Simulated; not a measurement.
# CaFe2P2: structure and electronic properties, part 2 of 4

Aim: for CaFe2P2, find the equilibrium cell and see whether it has a gap, which orbitals make up the states near it and how charge is shared.

DFT PBE, scalar-relativistic, plane waves, PAW. Earlier steps stand in the parts before.

### 3 Coarse relaxation

input.yaml

```yaml
crystal:
  lattice:
    - [-1.9275, 1.9275, 4.9925]
    - [1.9275, -1.9275, 4.9925]
    - [1.9275, 1.9275, -4.9925]
  atoms:
    - { symbol: Ca, position: [0.0, 0.0, 0.0] }
    - { symbol: Fe, position: [0.75, 0.25, 0.5] }
    - { symbol: Fe, position: [0.25, 0.75, 0.5] }
    - { symbol: P, position: [0.3643, 0.3643, 0.0] }
    - { symbol: P, position: [0.6357, 0.6357, 0.0] }
basis:
  ecutwfc: 420
kpoints:
  mp_grid: { grid: [8, 8, 8] }
hamiltonian:
  xc: pbe
scf:
  occupations: { method: gaussian, width: 0.1 }
output:
  forces: true
  stress: true
  eigenvalues: true
relax:
  adjacent_minimum: "off"
  f_tol: 0.05
  max_steps: 80
  cell: { stress_tol: 0.5 }
```

On the command line:

```sh
> dft run input.yaml --threads 2 --pin off --max-ram 5120MiB --backend cpu --events-out ev --progress --plain --runs-dir out
```

Output:

```text
Warning: RAYON_NUM_THREADS=2 ignored (pool sized by the plan → 2); use --threads N
basis.fft_grid_basis auto: the FFT boxes are laid along the combinations [[1, 0, 1], [0, 1, 1], [0, 0, 1]] of the cell's own vectors, 3.855, 3.855 and 5.688 Å long. The dense box has 27×27×40 points. Along the cell's own vectors, as sized, it would have 40×40×40, 2.19 times as many. Of the 16 symmetry operations that the crystal satisfies within crystal.symmetry.tolerance (time reversal apart; of a slab, those that keep its plane) the dense box along the cell's own vectors carries 16, and the one as laid loses 12 of those. basis.fft_grid_basis: typed keeps the cell's own vectors: state it where this run's energies or levels are differenced outside the engine with another run's, or held beside a run that keeps those vectors.
Engine: dft, aarch64-unknown-linux-gnu
Pseudopotentials: kind: paw
Pseudopotential: Ca, paw, valence charge 10, recommended cutoff 420 eV (normal), Ca.paw
Pseudopotential: Fe, paw, valence charge 16, recommended cutoff 420 eV (normal), Fe.paw
Pseudopotential: P, paw, valence charge 5, recommended cutoff 420 eV (normal), P.paw
Functional definition: PBE
  parameter kappa = 0.804
  parameter beta = 0.06672455060314922
  exchange = pbe_x(kappa = kappa, mu = beta*pi^2/3)
  correlation = pbe_c(beta = beta)
Crystal: 5 atoms, lattice volume = 74.194 Å³
Basis set: ecut = 420 eV, 1477 PW (Γ), FFT grids on a1+a3, a2+a3, a3, exchange–correlation on 54×54×80 points (8 copies of the dense FFT grid, shifted against one another)
Bands: 32, of which v1, the nominal top of the filled ones, is band 26 counted from 1 (25 counted from 0)
Symmetry: 16 space group operations
Space group: I4/mmm (ITA 139), of the structure as read, at distance tolerance 4.2e-5 Å
k-points: 59 of 512
Non-local potential: Ca, projectors of the file, l = 0: 3, l = 1: 2, l = 2: 2
Non-local potential: Fe, projectors of the file, l = 0: 3, l = 1: 2, l = 2: 3, l = 3: 1
Non-local potential: P, projectors of the file, l = 0: 2, l = 1: 2, l = 2: 2
PAW form: soft (Blöchl's): semilocal exchange-correlation on the pseudo side does not see the compensation charge
PAW one-centre angular grid: Ca, 110 points (default); XC on 64 Gauss nodes
PAW one-centre angular grid: Fe, 590 points (default); XC on 64 Gauss nodes
PAW one-centre angular grid: P, 110 points (default); XC on 64 Gauss nodes
Initial density: superposition of atomic densities (neutral atoms: chi_scale 0, normalization atom), corrected by the library's trained network
Initial wavefunctions: pseudopotential atomic-orbital guess
Functional: x = pbe(κ = 0.804, μ = 0.2195149727645171), c = pbe(β = 0.06672455060314922)
SCF iter   1: F=—  HF=-12293.453565 eV  |F-HF|=—  |Δ(HF+E_count)|=         —  Δρ=5.70e-3  dr2=2.81e-2  ethr=1.77e-3  ⟨swp⟩=8.0  Hψ=8988  notcnv=0
preconditioner: auto → Kerker (q_TF=auto, 2.571 Å⁻¹)  [metal: Δε(μ)=0.031 eV  Ē_g=9.186 eV  σ=0.100 eV  W_gap=0.17  n_scr=24 (ndim 8)  ℏωp=25.1 eV  f_vac=0.000  D(μ)=2.22/eV (n_scr^D=14)]
SCF iter   2: F=—  HF=-12293.452234 eV  |F-HF|=—  |Δ(HF+E_count)|=   1.33e-3  Δρ=1.28e-3  dr2=1.65e-3  ethr=5.40e-5  ⟨swp⟩=1.8  Hψ=2524  notcnv=0  defer=2
SCF iter   3: F=—  HF=-12293.452066 eV  |F-HF|=—  |Δ(HF+E_count)|=   1.68e-4  Δρ=7.42e-4  dr2=6.81e-4  ethr=3.17e-6  ⟨swp⟩=2.3  Hψ=2516  notcnv=0  defer=2
SCF iter   4: F=—  HF=-12293.451988 eV  |F-HF|=—  |Δ(HF+E_count)|=   7.79e-5  Δρ=1.30e-4  dr2=1.92e-5  ethr=1.31e-6  ⟨swp⟩=2.0  Hψ=2283  notcnv=0  defer=2
SCF iter   5: F=—  HF=-12293.451992 eV  |F-HF|=—  |Δ(HF+E_count)|=   4.01e-6  Δρ=5.07e-5  dr2=2.00e-6  ethr=3.69e-8  ⟨swp⟩=2.2  Hψ=2564  notcnv=0  defer=2
SCF iter   6: F=—  HF=-12293.451991 eV  |F-HF|=—  |Δ(HF+E_count)|=   2.41e-7  Δρ=2.13e-5  dr2=3.75e-7  ethr=3.84e-9  ⟨swp⟩=2.3  Hψ=2765  notcnv=0  defer=2
SCF iter   7: F=-12293.451991 eV  HF=-12293.451991 eV  |F-HF|=3.10e-8  |Δ(HF+E_count)|=   4.41e-8  Δρ=6.97e-6  dr2=4.96e-8  ethr=1.92e-10  ⟨swp⟩=9.5  Hψ=8945  notcnv=0
SCF 1 converged in 7 iterations: F = -12293.451991 eV  dr2 = 4.96e-8
relax step   1: F+E_penalty+E_count = -12293.45199140 eV  Δ(F+E_penalty+E_count) = +0.000e0 eV  max|allowed force component| = 8.624e-1 eV/Å  Δτ_max = 0.0000 Å  P = -4.950 GPa  Ω = 74.194 Å³  (7 SCF iters, dr2 threshold 1.00e-7 eV, accepted)
Crystal: 5 atoms, lattice volume = 72.887 Å³
Basis set: ecut = 420 eV, 1437 PW (Γ), FFT grids on a1+a3, a2+a3, a3, exchange–correlation on 54×54×80 points (8 copies of the dense FFT grid, shifted against one another)
Initial density: handed on by an earlier stage of this run
Initial wavefunctions: those handed on with the density
iter 1 solved again at ethr=1.07e-5 eV; its pass at ethr=3.10e-3 eV (dr2=5.57e-3 eV) is discarded
SCF iter   1: F=—  HF=-12293.507712 eV  |F-HF|=—  |Δ(HF+E_count)|=         —  Δρ=3.94e-3  dr2=5.71e-3  ethr=1.07e-5  ⟨swp⟩=1.4  Hψ=10954  notcnv=0
preconditioner: auto → Kerker (q_TF=auto, 2.579 Å⁻¹)  [metal: Δε(μ)=0.034 eV  Ē_g=9.297 eV  σ=0.100 eV  W_gap=0.19  n_scr=24 (ndim 8)  ℏωp=25.4 eV  f_vac=0.000  D(μ)=2.03/eV (n_scr^D=10)]
SCF iter   2: F=—  HF=-12293.506241 eV  |F-HF|=—  |Δ(HF+E_count)|=   1.47e-3  Δρ=1.42e-3  dr2=1.52e-3  ethr=1.07e-5  ⟨swp⟩=2.0  Hψ=2061  notcnv=0
SCF iter   3: F=—  HF=-12293.505866 eV  |F-HF|=—  |Δ(HF+E_count)|=   3.75e-4  Δρ=4.22e-4  dr2=2.91e-4  ethr=2.93e-6  ⟨swp⟩=2.3  Hψ=2581  notcnv=0
SCF iter   4: F=—  HF=-12293.505812 eV  |F-HF|=—  |Δ(HF+E_count)|=   5.41e-5  Δρ=1.75e-4  dr2=3.26e-5  ethr=5.60e-7  ⟨swp⟩=2.1  Hψ=2586  notcnv=0
SCF iter   5: F=—  HF=-12293.505810 eV  |F-HF|=—  |Δ(HF+E_count)|=   2.22e-6  Δρ=8.61e-5  dr2=3.68e-6  ethr=6.26e-8  ⟨swp⟩=2.0  Hψ=2253  notcnv=0
SCF iter   6: F=—  HF=-12293.505809 eV  |F-HF|=—  |Δ(HF+E_count)|=   3.33e-7  Δρ=2.51e-5  dr2=5.19e-7  ethr=7.07e-9  ⟨swp⟩=2.5  Hψ=2581  notcnv=0
SCF iter   7: F=-12293.505809 eV  HF=-12293.505809 eV  |F-HF|=1.81e-8  |Δ(HF+E_count)|=   8.77e-8  Δρ=5.35e-6  dr2=4.00e-8  ethr=9.62e-10  ⟨swp⟩=5.7  Hψ=8012  notcnv=0
SCF 2 converged in 7 iterations: F = -12293.505809 eV  dr2 = 4.00e-8
relax step   2: F+E_penalty+E_count = -12293.50580928 eV  Δ(F+E_penalty+E_count) = -5.382e-2 eV  max|allowed force component| = 3.563e-1 eV/Å  Δτ_max = 0.0208 Å  P = -2.244 GPa  Ω = 72.887 Å³  energy of the carried Pulay correction = +3.286e-4 eV  (7 SCF iters, dr2 threshold 5.00e-7 eV, accepted)
Crystal: 5 atoms, lattice volume = 71.956 Å³
Basis set: ecut = 420 eV, 1405 PW (Γ), FFT grids on a1+a3, a2+a3, a3, exchange–correlation on 54×54×80 points (8 copies of the dense FFT grid, shifted against one another)
iter 1 solved again at ethr=6.45e-6 eV; its pass at ethr=3.10e-3 eV (dr2=3.35e-3 eV) is discarded
SCF iter   1: F=—  HF=-12293.519619 eV  |F-HF|=—  |Δ(HF+E_count)|=         —  Δρ=2.65e-3  dr2=3.30e-3  ethr=6.45e-6  ⟨swp⟩=1.8  Hψ=10127  notcnv=0
preconditioner: auto → Kerker (q_TF=auto, 2.585 Å⁻¹)  [metal: Δε(μ)=0.017 eV  Ē_g=9.366 eV  σ=0.100 eV  W_gap=0.09  n_scr=24 (ndim 8)  ℏωp=25.5 eV  f_vac=0.000  D(μ)=1.97/eV (n_scr^D=10)]
SCF iter   2: F=—  HF=-12293.519102 eV  |F-HF|=—  |Δ(HF+E_count)|=   5.16e-4  Δρ=8.96e-4  dr2=4.49e-4  ethr=6.34e-6  ⟨swp⟩=2.1  Hψ=2177  notcnv=0
SCF iter   3: F=—  HF=-12293.518984 eV  |F-HF|=—  |Δ(HF+E_count)|=   1.18e-4  Δρ=2.85e-4  dr2=8.78e-5  ethr=8.63e-7  ⟨swp⟩=2.1  Hψ=2458  notcnv=0
SCF iter   4: F=—  HF=-12293.518971 eV  |F-HF|=—  |Δ(HF+E_count)|=   1.37e-5  Δρ=1.62e-4  dr2=2.58e-5  ethr=1.69e-7  ⟨swp⟩=2.0  Hψ=2591  notcnv=0
SCF iter   5: F=—  HF=-12293.518968 eV  |F-HF|=—  |Δ(HF+E_count)|=   2.44e-6  Δρ=3.24e-5  dr2=5.26e-7  ethr=4.96e-8  ⟨swp⟩=2.0  Hψ=2212  notcnv=0
SCF iter   6: F=-12293.518968 eV  HF=-12293.518968 eV  |F-HF|=9.06e-8  |Δ(HF+E_count)|=   2.91e-8  Δρ=1.75e-5  dr2=1.43e-7  ethr=9.62e-10  ⟨swp⟩=6.1  Hψ=8187  notcnv=0
SCF 3 converged in 6 iterations: F = -12293.518968 eV  dr2 = 1.43e-7
relax step   3: F+E_penalty+E_count = -12293.51896829 eV  Δ(F+E_penalty+E_count) = -1.316e-2 eV  max|allowed force component| = 6.338e-2 eV/Å  Δτ_max = 0.0141 Å  P = +0.348 GPa  Ω = 71.956 Å³  energy of the carried Pulay correction = +5.661e-4 eV  (6 SCF iters, dr2 threshold 5.00e-7 eV, accepted)
Crystal: 5 atoms, lattice volume = 72.354 Å³
iter 1 solved again at ethr=1.94e-6 eV; its pass at ethr=3.10e-3 eV (dr2=1.01e-3 eV) is discarded
SCF iter   1: F=—  HF=-12293.520909 eV  |F-HF|=—  |Δ(HF+E_count)|=         —  Δρ=1.14e-3  dr2=8.17e-4  ethr=1.94e-6  ⟨swp⟩=2.8  Hψ=9783  notcnv=0
preconditioner: auto → Kerker (q_TF=auto, 2.582 Å⁻¹)  [metal: Δε(μ)=0.013 eV  Ē_g=9.350 eV  σ=0.100 eV  W_gap=0.07  n_scr=24 (ndim 8)  ℏωp=25.5 eV  f_vac=0.000  D(μ)=1.93/eV (n_scr^D=10)]
SCF iter   2: F=—  HF=-12293.520782 eV  |F-HF|=—  |Δ(HF+E_count)|=   1.27e-4  Δρ=4.74e-4  dr2=1.87e-4  ethr=1.57e-6  ⟨swp⟩=2.1  Hψ=2270  notcnv=0
SCF iter   3: F=—  HF=-12293.520722 eV  |F-HF|=—  |Δ(HF+E_count)|=   6.00e-5  Δρ=1.65e-4  dr2=3.05e-5  ethr=3.59e-7  ⟨swp⟩=2.1  Hψ=2458  notcnv=0
SCF iter   4: F=—  HF=-12293.520713 eV  |F-HF|=—  |Δ(HF+E_count)|=   9.15e-6  Δρ=6.76e-5  dr2=3.68e-6  ethr=5.86e-8  ⟨swp⟩=2.0  Hψ=2674  notcnv=0
iter 5 did not close the SCF: its close was put off for the readings that it lacked (scf_convergence_deferred on its scf_iter line)
SCF iter   5: F=-12293.520712 eV  HF=-12293.520712 eV  |F-HF|=3.97e-8  |Δ(HF+E_count)|=   2.50e-7  Δρ=1.66e-5  dr2=1.66e-7  ethr=7.08e-9  ⟨swp⟩=2.2  Hψ=2350  notcnv=0
SCF iter   6: F=-12293.520712 eV  HF=-12293.520712 eV  |F-HF|=1.49e-8  |Δ(HF+E_count)|=   1.95e-9  Δρ=7.49e-6  dr2=2.74e-8  ethr=3.19e-10  ⟨swp⟩=4.5  Hψ=7710  notcnv=0
SCF 4 converged in 6 iterations: F = -12293.520712 eV  dr2 = 2.74e-8
relax step   4: F+E_penalty+E_count = -12293.52071228 eV  Δ(F+E_penalty+E_count) = -1.744e-3 eV  max|allowed force component| = 9.472e-3 eV/Å  Δτ_max = 0.0096 Å  P = +0.159 GPa  Ω = 72.354 Å³  energy of the carried Pulay correction = +4.641e-4 eV  (6 SCF iters, dr2 threshold 5.00e-7 eV, accepted)
Initial wavefunctions: pseudopotential atomic-orbital guess (no wavefunctions were taken with the density)
iter 1 solved again at ethr=2.91e-6 eV; its pass at ethr=3.10e-3 eV (dr2=1.51e-3 eV) is discarded
SCF iter   1: F=—  HF=-12293.520272 eV  |F-HF|=—  |Δ(HF+E_count)|=         —  Δρ=3.66e-5  dr2=1.70e-7  ethr=2.91e-6  ⟨swp⟩=2.8  Hψ=12754  notcnv=0
eigensolver tolerance schedule: the retry pair's looser diagonalisation over-reported the residual by 8887.34 of it (diagonalisation noise at an unbounded share of the residual, at the tolerance the schedule requests for it); recorded, not acted on — ethr = c·dr2/N_el stays at c = 1.0e-1
preconditioner: auto → Kerker (q_TF=auto, 2.582 Å⁻¹)  [metal: Δε(μ)=0.011 eV  Ē_g=9.352 eV  σ=0.100 eV  W_gap=0.06  n_scr=24 (ndim 8)  ℏωp=25.5 eV  f_vac=0.000  D(μ)=1.94/eV (n_scr^D=10)]
SCF iter   2: F=—  HF=-12293.520263 eV  |F-HF|=—  |Δ(HF+E_count)|=   9.05e-6  Δρ=1.75e-5  dr2=4.14e-8  ethr=3.28e-10  ⟨swp⟩=2.8  Hψ=4273  notcnv=0
SCF iter   3: F=—  HF=-12293.520263 eV  |F-HF|=—  |Δ(HF+E_count)|=   5.70e-8  Δρ=3.23e-6  dr2=5.44e-9  ethr=7.96e-11  ⟨swp⟩=2.0  Hψ=2989  notcnv=0
iter 4 did not close the SCF: its close was put off for the readings that it lacked (scf_convergence_deferred on its scf_iter line)
SCF iter   4: F=-12293.520263 eV  HF=-12293.520263 eV  |F-HF|=7.22e-10  |Δ(HF+E_count)|=  6.04e-10  Δρ=9.90e-7  dr2=1.44e-9  ethr=1.05e-11  ⟨swp⟩=2.7  Hψ=2951  notcnv=0
iter 5 did not close the SCF: its close was put off for the readings that it lacked (scf_convergence_deferred on its scf_iter line)
SCF iter   5: F=-12293.520263 eV  HF=-12293.520263 eV  |F-HF|=1.27e-11  |Δ(HF+E_count)|=  1.33e-10  Δρ=2.16e-7  dr2=3.12e-11  ethr=2.77e-12  ⟨swp⟩=2.0  Hψ=2446  notcnv=0
SCF iter   6: F=-12293.520263 eV  HF=-12293.520263 eV  |F-HF|=3.64e-12  |Δ(HF+E_count)|=  5.46e-12  Δρ=5.31e-8  dr2=8.62e-13  ethr=1.00e-12  ⟨swp⟩=3.6  Hψ=6235  notcnv=0
SCF 5 converged in 6 iterations: F = -12293.520263 eV  dr2 = 8.62e-13
relax step   5: F+E_penalty+E_count = -12293.52026265 eV  Δ(F+E_penalty+E_count) = +4.496e-4 eV  max|allowed force component| = 9.139e-3 eV/Å  Δτ_max = 0.0000 Å  P = +0.156 GPa  Ω = 72.354 Å³  stress off target by 3.42e-1 GPa  SCF on the basis re-selected at this cell (its energy is not comparable with the rows above)  (6 SCF iters)
basis re-selected at this cell: Δ(F+E_penalty+E_count) = +4.496e-4 eV, ΔP = -0.003 GPa vs the last step (what re-selecting the basis moved, of the pressure what is left beyond the Pulay correction that the steps carried, after the strain that the cell walked since its last selection, with what the two solves' SCF thresholds leave and, on support functions, any second-order correction that the steps lacked; it is no measure of the basis error at this ecutwfc). This SCF's stress stands 3.42e-1 GPa from its target on what of the cell is left free (relax.cell.stress_tol is 5.00e-1 GPa) and its largest allowed force component is 9.14e-3 eV/Å (relax.f_tol is 5.00e-2 eV/Å): within both
SCF converged after 6 iterations
Free energy (F): -12293.520263 eV
Harris-Foulkes:  -12293.520263 eV  (|F-HF|=3.64e-12)
Internal energy: -12293.510584 eV  (E = F + TS)
E sigma→0 (E₀):  -12293.515423 eV
Entropy (-TS):   -0.009679 eV (-1.936 meV/atom)
Fermi energy:    13.430099 eV
--- Per-component energies (eV) ---
  E_band       = -604.884100
  E_kinetic    = 1143.172151
  E_local      = -6916.106799  (includes V_loc(G=0)·N_el)
  E_nonlocal   = 558.647804
  E_hartree    = 2944.941065
  E_xc         = -503.820413
  E_vxc        = -606.964685  (∫ρ·V_xc dr)
  E_paw        = -4726.867396  (= ΣΔE_a)
  E_vpaw       = -673.516381  (= ΣTr[D̂ρ^β])
  E_aug_tail   = 0.001694  (compensation charges beyond the density's cutoff)
  E_ewald      = -4793.478689
  E_smearing   = -0.009679  (= −TS)
  E_closure    = -0.000000  (closes the sum)
  Σ components = -12293.520263   (vs F -12293.520263, Δ=0.00e0)
--- Forces (eV/Å), atoms counted from 1 ---
  atom   1  Ca     0.00000000    -0.00000000     0.00000000
  atom   2  Fe    -0.00000000     0.00000000     0.00000000
  atom   3  Fe     0.00000000     0.00000000    -0.00000000
  atom   4  P      0.00000000     0.00000000    -0.00913871
  atom   5  P     -0.00000000     0.00000000     0.00913871
  max |Σ_I F_I| component: 4.51e-17 eV/Å
--- Stress (GPa, compression-positive) ---
        0.062969       0.000000       0.000000
        0.000000       0.062969      -0.000000
        0.000000      -0.000000       0.342114
  P = ⅓ Tr σ = 0.1560 GPa (1.560 kbar)
--- Band table (eV; the first three rows and the last of 59) ---
  k-point 0: bands = ["-73.2831", "-73.2614", "-39.5219", "-39.5219", "-39.4135", "-39.4135", "-39.2336", "-39.2085", "-27.0424", "-8.1004", "-8.1004", "-8.0942", "0.2875", "3.2121", "7.0052", "9.3030", "9.3030", "9.5945", "10.1249", "10.1249", "10.4512", "12.5981", "12.7022", "12.9935", "13.2033", "13.2033", "13.9858", "14.2602", "15.7241", "15.7241", "17.3259", "17.7267"]
  k-point 1: bands = ["-73.2815", "-73.2630", "-39.5241", "-39.5045", "-39.4316", "-39.4118", "-39.2317", "-39.2102", "-27.0401", "-8.1226", "-8.1158", "-8.0890", "0.5348", "3.1940", "7.2158", "8.8858", "9.3330", "9.5754", "9.7471", "10.1899", "10.6231", "12.4916", "12.6613", "12.7876", "12.9825", "12.9882", "13.9014", "14.1627", "14.9554", "16.5302", "17.6124", "17.7089"]
  k-point 2: bands = ["-73.2777", "-73.2669", "-39.5294", "-39.4754", "-39.4623", "-39.4079", "-39.2271", "-39.2145", "-27.0347", "-8.1672", "-8.1529", "-8.0772", "1.1516", "3.1750", "7.3831", "8.4981", "8.5690", "9.3969", "10.1568", "10.2412", "10.8622", "12.2321", "12.3035", "12.4691", "12.5747", "12.7553", "13.4416", "14.2930", "14.4546", "16.6951", "17.7209", "17.7376"]
  k-point 58: bands = ["-73.2831", "-73.2615", "-39.5220", "-39.5220", "-39.4134", "-39.4134", "-39.2336", "-39.2084", "-27.0419", "-8.1148", "-8.1000", "-8.1000", "1.2062", "1.7446", "7.6087", "9.4304", "9.4304", "9.8601", "9.8601", "10.0422", "10.4784", "11.8492", "13.0332", "13.3866", "13.3866", "13.7030", "13.9858", "15.0662", "15.4674", "16.7707", "16.7707", "17.2969"]
--- Relaxed structure (4 steps of the walk, 4 accepted, 1 SCFs on fresh bases) ---
  F+E_penalty+E_count = -12293.52026265 eV   max|allowed force component| = 9.139e-3 eV/Å   (the final SCF, on the basis selected at the relaxed cell)
  cell:  # Å, volume = 72.3542 Å³
    - [-1.913344618974595, 1.913344618974595, 4.94102874824918]
    - [1.913344618974595, -1.913344618974595, 4.94102874824918]
    - [1.913344618974595, 1.913344618974595, -4.94102874824918]
  atoms:
    - { symbol: Ca, position: [1.3898635761456645e-19, 1.3898635761456633e-19, -1.1303285341572295e-34] }
    - { symbol: Fe, position: [0.75, 0.2500000000000001, 0.49999999999999994] }
    - { symbol: Fe, position: [0.2500000000000001, 0.75, 0.49999999999999994] }
    - { symbol: P, position: [0.359836690761063, 0.359836690761063, -4.0995964237109415e-34] }
    - { symbol: P, position: [0.6401633092389373, 0.6401633092389373, -3.7025098205261397e-34] }
```

It took 24 s on 2 threads of Arm Neoverse V1, shared host; peak memory 0.44 GiB.

The steps of the relaxation:

| step | energy from step 1 (eV/cell) | largest force component (eV/Å) | pressure (GPa) | volume (Å³) |
| --- | --- | --- | --- | --- |
| 1 | 0.0000 | 0.8624 | -4.95 | 74.19 |
| 2 | -0.0538 | 0.3563 | -2.24 | 72.89 |
| 3 | -0.0670 | 0.0634 | 0.35 | 71.96 |
| 4 | -0.0687 | 0.0095 | 0.16 | 72.35 |
| 5 | -0.0683 | 0.0091 | 0.16 | 72.35 |

Step 1 is the start. Step 5 repeats the geometry before it on a plane-wave basis chosen anew for that cell, so its energy need not be comparable with the rows above.

Lengths and angles in the start's conventional setting:

|  | before | after | change |
| --- | --- | --- | --- |
| a (Å) | 3.855 | 3.827 | -0.7 % |
| b (Å) | 3.855 | 3.827 | -0.7 % |
| c (Å) | 9.985 | 9.882 | -1.0 % |
| volume (Å³/atom) | 14.84 | 14.47 | -2.5 % |
| shortest distance (Å) | 2.240 | 2.200 | -1.8 % |
| space group (0.01 Å) | I4/mmm | I4/mmm | same |

Forces and stress were held to the start's 16 operations: a distortion of lower symmetry was not tested.

(Continued in part 3 of 4.)
